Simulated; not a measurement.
# Trimethylindium (TMIn) (C3H9In): a spread of methods and bases

Aim: run trimethylindium (TMIn) (C3H9In) under a spread of inputs, and see what each costs and gives.

Computed with an electronic-structure code, Gaussian basis. Level: the settings change from run to run.

## 1. The relaxed structure

An earlier PBE0-D4 in a triple-zeta def2 set relaxation fixed the geometry. In takes a core potential in def2 sets; no spin-orbit term is included.

SMILES `[CH3][In]([CH3])[CH3]`, 13 atoms, charge 0, spin multiplicity 1.

Atoms are counted from 1 here; the program's logs count them from 0.

Bond lengths: C1–In2 2.164 Å, C1–H5 1.091 Å, C1–H6 1.094 Å, C1–H7 1.091 Å, In2–C3 2.164 Å, In2–C4 2.164 Å, C3–H8 1.091 Å, C3–H9 1.091 Å, C3–H10 1.094 Å, C4–H11 1.091 Å, C4–H12 1.094 Å, C4–H13 1.091 Å. Angles: In2–C1–H5 111.3°, In2–C1–H6 109.3°, In2–C1–H7 111.3°, H5–C1–H6 107.8°, H5–C1–H7 109.2°, H6–C1–H7 107.8°, C1–In2–C3 120.0°, C1–In2–C4 120.1°, C3–In2–C4 119.9°, In2–C3–H8 111.3°, In2–C3–H9 111.4°, In2–C3–H10 109.2°, H8–C3–H9 109.2°, H8–C3–H10 107.8°, H9–C3–H10 107.8°, In2–C4–H11 111.4°, In2–C4–H12 109.3°, In2–C4–H13 111.3° and more.

## 2. RPA/def2-TZVPP

This run has atoms shaken by 0.08 Å, a point charge of 1.00 e beside it.

Contents of in.yaml:

```yaml
crystal:
  periodic: [false, false, false]
  atoms:
    - {symbol: C, position_ang: [-0.449991, 1.962289, -0.803793]}
    - {symbol: In, position_ang: [0.089446, 0.040392, -0.017325]}
    - {symbol: C, position_ang: [1.580388, -0.023542, 1.553944]}
    - {symbol: C, position_ang: [-0.902739, -1.782232, -0.676342]}
    - {symbol: H, position_ang: [0.229693, 2.594352, -0.871989]}
    - {symbol: H, position_ang: [-1.289484, 2.405876, -0.178252]}
    - {symbol: H, position_ang: [-0.846341, 1.798560, -1.892948]}
    - {symbol: H, position_ang: [1.336072, -0.910717, 2.137763]}
    - {symbol: H, position_ang: [1.571043, 0.865987, 2.085333]}
    - {symbol: H, position_ang: [2.508081, -0.167365, 0.925769]}
    - {symbol: H, position_ang: [-1.212218, -1.718588, -1.669389]}
    - {symbol: H, position_ang: [-1.883522, -2.050075, 0.104166]}
    - {symbol: H, position_ang: [-0.317455, -2.595235, -0.458251]}
basis:
  gaussian: {orbitals: def2-TZVPP, point_charges: [{charge: 1.00, position_ang: [7.087, 0.460, 0.277]}]}
hamiltonian: {xc: {name: HF}}
correlation: {method: rpa}
```

The run is started by

```sh
> dft run in.yaml --threads 2 --pin off --events-out ev --progress --plain --max-ram 32768MiB --backend cpu
```

Standard output:

```text
Functional definition: HF
  name "HF"
  cite "Fock, Z. Phys. 61, 126 (1930) doi:10.1007/BF01340294"
  parent pbe
  exchange = exact_x
  correlation = 0
1719 factors; integrals over basis functions are off by at most 9.1e-4 eV
mean field evaluation 1: about -8376.7308 eV, gradient 4.4e1 eV
mean field evaluation 2: about -8376.7845 eV, gradient 4.4e1 eV
mean field evaluation 4: about -8381.6106 eV, gradient 3.2e0 eV
mean field evaluation 8: about -8381.6620 eV, gradient 2.0e-1 eV
mean field -8381.66220013 eV, -308.0204045601 hartree, gradient 1.8e-6 eV, S^2 0.000000; 0 other end points of the search recorded, 0 dependent functions left out
7 core orbitals not correlated: weight in the atoms' cores, before any rotation towards them, 1.000 or more for the frozen orbitals, at most 0.000 for the correlated occupied ones
reference -8381.66220013 eV, -308.0204045601 hartree; 17, 17 occupied and 245, 245 virtual orbitals, 1719 factors
Total energy: -8408.72041816 eV, -309.0147757320 hartree
```

It took 21 s on 2 threads, shared host; peak memory 0.71 GiB.

## 3. wB97X/STO-3G

This run has atoms shaken by 0.15 Å.

Contents of in.yaml:

```yaml
crystal:
  periodic: [false, false, false]
  atoms:
    - {symbol: C, position_ang: [-0.572043, 1.743690, -0.839435]}
    - {symbol: In, position_ang: [-0.049576, 0.173865, 0.007466]}
    - {symbol: C, position_ang: [1.211045, 0.137183, 1.479409]}
    - {symbol: C, position_ang: [-0.621856, -2.057247, -0.861500]}
    - {symbol: H, position_ang: [0.427855, 2.805656, -0.419814]}
    - {symbol: H, position_ang: [-1.340427, 2.349637, -0.235890]}
    - {symbol: H, position_ang: [-0.501876, 1.613519, -2.139982]}
    - {symbol: H, position_ang: [1.148462, -0.950085, 2.462383]}
    - {symbol: H, position_ang: [1.733287, 0.971333, 1.894089]}
    - {symbol: H, position_ang: [2.410537, -0.282247, 1.185010]}
    - {symbol: H, position_ang: [-1.248023, -1.673408, -1.941204]}
    - {symbol: H, position_ang: [-1.619020, -2.255191, 0.086314]}
    - {symbol: H, position_ang: [-0.315667, -2.622171, -0.528048]}
basis:
  gaussian: {orbitals: STO-3G}
hamiltonian: {xc: {name: wB97X}}
output: {forces: true}
```

The command is unchanged.

Standard output, cut to the lines that bear on the results:

```text
Functional definition: wB97X
  name "wB97X"
  cite "Chai & Head-Gordon, J. Chem. Phys. 128, 084106 (2008) doi:10.1063/1.2834918"
  cite "Becke, J. Chem. Phys. 107, 8554 (1997) doi:10.1063/1.475007"
[...]
  # The coefficients of nought are those of the uniform gas.
[...]
      + exact_x_lr(omega)
[...]
      + integral(e_c_pw_opposite_spin*poly(b97_u_opposite, 1, cos1, cos2, cos3, cos4))
702 factors; integrals over basis functions are off by at most 6.9e-5 eV
202 factors; integrals over basis functions are off by at most 1.7e-6 eV
[...]
mean field -157901.41886208 eV, -5802.7701137555 hartree, gradient 6.3e-5 eV, S^2 0.000000; 0 other end points of the search recorded, 0 dependent functions left out
[...]
reference -157901.41883762 eV, -5802.7701128566 hartree; 38, 38 occupied and 13, 13 virtual orbitals, 702 factors
Total energy: -157901.41883762 eV, -5802.7701128566 hartree
[...]
Atom 3 at    -0.621856    -2.057247    -0.861500 Å, force   -27.894853    42.347707   -17.117234 eV/Å
Atom 4 at     0.427855     2.805656    -0.419814 Å, force    -3.392171    -4.608281    -2.340168 eV/Å
Atom 5 at    -1.340427     2.349637    -0.235890 Å, force    -0.115002    -1.035890    -2.600164 eV/Å
Atom 6 at    -0.501876     1.613519    -2.139982 Å, force    -1.221710     1.738123     5.122757 eV/Å
Atom 7 at     1.148462    -0.950085     2.462383 Å, force    -0.282054     5.209748    -3.715267 eV/Å
Atom 8 at     1.733287     0.971333     1.894089 Å, force    -1.086943     1.773543     1.760098 eV/Å
Atom 9 at     2.410537    -0.282247     1.185010 Å, force    -4.481567     0.613081    -0.493335 eV/Å
Atom 10 at    -1.248023    -1.673408    -1.941204 Å, force     3.114848    -3.336806     4.147679 eV/Å
Atom 11 at    -1.619020    -2.255191     0.086314 Å, force     2.877315     1.631140    -4.080927 eV/Å
Atom 12 at    -0.315667    -2.622171    -0.528048 Å, force    22.190975   -37.546865    18.050295 eV/Å
Dipole moment:    -0.068422     0.284200     0.008581 e Å
```

Run time: 9.5 s. Hardware: 2 threads, shared host.

Largest force 53.521 eV/Å, dipole 1.40 D.

## 4. revPBE/def2-TZVP

This run has atoms shaken by 0.03 Å, D3(BJ) dispersion, the search for lower states set to off.

Contents of in.yaml:

```yaml
crystal:
  periodic: [false, false, false]
  atoms:
    - {symbol: C, position_ang: [-0.504626, 1.849042, -0.902521]}
    - {symbol: In, position_ang: [0.014544, -0.030733, -0.040448]}
    - {symbol: C, position_ang: [1.507525, -0.073097, 1.534888]}
    - {symbol: C, position_ang: [-0.989399, -1.807999, -0.691160]}
    - {symbol: H, position_ang: [0.300013, 2.609967, -0.908010]}
    - {symbol: H, position_ang: [-1.338187, 2.314103, -0.399347]}
    - {symbol: H, position_ang: [-0.835647, 1.827448, -1.952991]}
    - {symbol: H, position_ang: [1.238750, -0.923556, 2.260496]}
    - {symbol: H, position_ang: [1.516504, 0.872364, 2.145504]}
    - {symbol: H, position_ang: [2.430987, -0.254320, 1.160587]}
    - {symbol: H, position_ang: [-1.272778, -1.766547, -1.791571]}
    - {symbol: H, position_ang: [-1.889370, -2.022403, -0.052004]}
    - {symbol: H, position_ang: [-0.327219, -2.667956, -0.585151]}
basis:
  gaussian: {orbitals: def2-TZVP}
hamiltonian: {xc: {name: revPBE}, dispersion: d3bj}
scf: {lower_state_search: off}
```

The command is unchanged.

Standard output, cut to the lines that bear on the results:

```text
Functional definition: revPBE
  name "revPBE"
  cite "Zhang & Yang, Phys. Rev. Lett. 80, 890 (1998) doi:10.1103/PhysRevLett.80.890"
  cite "Perdew, Burke & Ernzerhof, Phys. Rev. Lett. 77, 3865 (1996) doi:10.1103/PhysRevLett.77.3865"
[...]
1324 factors; their error is unknown
[...]
mean field -8432.79370127 eV, -309.8994525688 hartree, gradient 2.7e-6 eV, S^2 0.000000; 0 other end points of the search recorded, 0 dependent functions left out
reference -8432.79376950 eV, -309.8994550761 hartree; 24, 24 occupied and 173, 173 virtual orbitals, 1324 factors
Total energy: -8433.31459569 eV, -309.9185950855 hartree
Checks for a lower state left out: stability, starts, cluster_reference, orbital_swaps, neighbouring_geometries, increment
```

Wall time 3.4 s (2 threads, shared host).

## 5. HSE06/def2-TZVP

Contents of in.yaml:

```yaml
crystal:
  periodic: [false, false, false]
  atoms:
    - {symbol: C, position_ang: [-0.506159, 1.897919, -0.902757]}
    - {symbol: In, position_ang: [0.007933, -0.003272, -0.006865]}
    - {symbol: C, position_ang: [1.475278, -0.088563, 1.580970]}
    - {symbol: C, position_ang: [-0.956578, -1.818207, -0.683157]}
    - {symbol: H, position_ang: [0.329360, 2.597984, -0.853704]}
    - {symbol: H, position_ang: [-1.344905, 2.339395, -0.357024]}
    - {symbol: H, position_ang: [-0.811482, 1.777000, -1.943280]}
    - {symbol: H, position_ang: [1.276421, -0.918221, 2.261217]}
    - {symbol: H, position_ang: [1.500653, 0.842510, 2.149293]}
    - {symbol: H, position_ang: [2.467158, -0.242743, 1.146594]}
    - {symbol: H, position_ang: [-1.254680, -1.743940, -1.730087]}
    - {symbol: H, position_ang: [-1.858654, -1.990803, -0.089284]}
    - {symbol: H, position_ang: [-0.304041, -2.683658, -0.557116]}
basis:
  gaussian: {orbitals: def2-TZVP}
hamiltonian: {xc: {name: HSE06}}
output: {forces: true}
```

Launched as before.

Standard output, cut to the lines that bear on the results:

```text
Functional definition: HSE06
  name "HSE06"
  cite "Heyd, Scuseria & Ernzerhof, J. Chem. Phys. 118, 8207 (2003) doi:10.1063/1.1564060"
  cite "Krukau, Vydrov, Izmaylov & Scuseria, J. Chem. Phys. 125, 224106 (2006) doi:10.1063/1.2404663"
  cite "Heyd & Scuseria, J. Chem. Phys. 120, 7274 (2004) doi:10.1063/1.1668634"
  cite "Ernzerhof & Perdew, J. Chem. Phys. 109, 3313 (1998) doi:10.1063/1.476928"
  cite "Perdew, Burke & Ernzerhof, Phys. Rev. Lett. 77, 3865 (1996) doi:10.1103/PhysRevLett.77.3865"
  parent pbe
[...]
  # The whole range is PBE's own exchange, as in plane waves. The composition of these papers is wPBEh.
[...]
1417 factors; their error is unknown
112 factors; integrals over basis functions are off by at most 3.5e-7 eV
[...]
Atom 3 at    -0.956578    -1.818207    -0.683157 Å, force    -0.010078    -0.017557    -0.007225 eV/Å
Atom 4 at     0.329360     2.597984    -0.853704 Å, force     0.002577     0.004524    -0.001207 eV/Å
Atom 5 at    -1.344905     2.339395    -0.357024 Å, force    -0.003567     0.003307     0.001292 eV/Å
Atom 6 at    -0.811482     1.777000    -1.943280 Å, force    -0.001311     0.002120    -0.004870 eV/Å
Atom 7 at     1.276421    -0.918221     2.261217 Å, force     0.000792    -0.002713     0.004254 eV/Å
Atom 8 at     1.500653     0.842510     2.149293 Å, force     0.001523     0.002902     0.003956 eV/Å
Atom 9 at     2.467158    -0.242743     1.146594 Å, force     0.005376    -0.000674    -0.000087 eV/Å
Atom 10 at    -1.254680    -1.743940    -1.730087 Å, force    -0.001884    -0.002281    -0.004521 eV/Å
Atom 11 at    -1.858654    -1.990803    -0.089284 Å, force    -0.004250    -0.002247     0.001686 eV/Å
Atom 12 at    -0.304041    -2.683658    -0.557116 Å, force     0.001427    -0.005006    -0.000669 eV/Å
Dipole moment:    -0.001907     0.000371     0.001408 e Å
```

Run time: 12 s. Hardware: 2 threads, shared host; peak memory 0.54 GiB.

Largest force 0.022 eV/Å, dipole 0.01 D.

## 6. wB97M-V/ANO-RCC-VTZP

Changes to in.yaml since step 5:

```diff
@@ -17,4 +17,4 @@
 basis:
-  gaussian: {orbitals: def2-TZVP}
-hamiltonian: {xc: {name: HSE06}}
+  gaussian: {orbitals: ANO-RCC-VTZP}
+hamiltonian: {xc: {name: wB97M-V}}
 output: {forces: true}
```

Same command.

Standard output, cut to the lines that bear on the results:

```text
Functional definition: wB97M-V
  name "wB97M-V"
  cite "Mardirossian & Head-Gordon, J. Chem. Phys. 144, 214110 (2016) doi:10.1063/1.4952647"
  cite "Becke, J. Chem. Phys. 107, 8554 (1997) doi:10.1063/1.475007"
  cite "Vydrov & Van Voorhis, J. Chem. Phys. 133, 244103 (2010) doi:10.1063/1.3521275"
  # Of w^i u^j: cxij and so on, Table III.
[...]
  gx(w, u) = 1 - cx + cx01*u + cx10*w
  gss(w, u) = css00 + css04*u^4 + css10*w + css20*w^2 + css43*w^4*u^3
  gos(w, u) = cos00 + cos10*w + (cos20 + cos21*u)*w^2 + (cos60 + cos61*u)*w^6
[...]
      + integral(e_c_pw_mod_opposite_spin*gos(b97_w_opposite, b97_u_opposite)) + vv10(b, c)
1873 factors; their error is unknown
491 factors; integrals over basis functions are off by at most 7.7e-6 eV
[...]
Atom 3 at    -0.956578    -1.818207    -0.683157 Å, force    -0.013370    -0.025127    -0.011307 eV/Å
Atom 4 at     0.329360     2.597984    -0.853704 Å, force    -0.085639    -0.053960    -0.010624 eV/Å
Atom 5 at    -1.344905     2.339395    -0.357024 Å, force     0.074347    -0.026336    -0.057336 eV/Å
Atom 6 at    -0.811482     1.777000    -1.943280 Å, force     0.025458     0.026276     0.095293 eV/Å
Atom 7 at     1.276421    -0.918221     2.261217 Å, force     0.030857     0.080223    -0.055159 eV/Å
Atom 8 at     1.500653     0.842510     2.149293 Å, force     0.008943    -0.091716    -0.044205 eV/Å
Atom 9 at     2.467158    -0.242743     1.146594 Å, force    -0.080370     0.013578     0.052356 eV/Å
Atom 10 at    -1.254680    -1.743940    -1.730087 Å, force     0.021423    -0.020914     0.097732 eV/Å
Atom 11 at    -1.858654    -1.990803    -0.089284 Å, force     0.076742     0.001939    -0.060052 eV/Å
Atom 12 at    -0.304041    -2.683658    -0.557116 Å, force    -0.071082     0.070922    -0.016435 eV/Å
Dipole moment:    -0.001369     0.000282     0.000647 e Å
```

It took 90 s on 2 threads, shared host; peak memory 1.8 GiB.

Largest force 0.102 eV/Å, dipole 0.01 D.

(Part 1 of 2 ends here.)
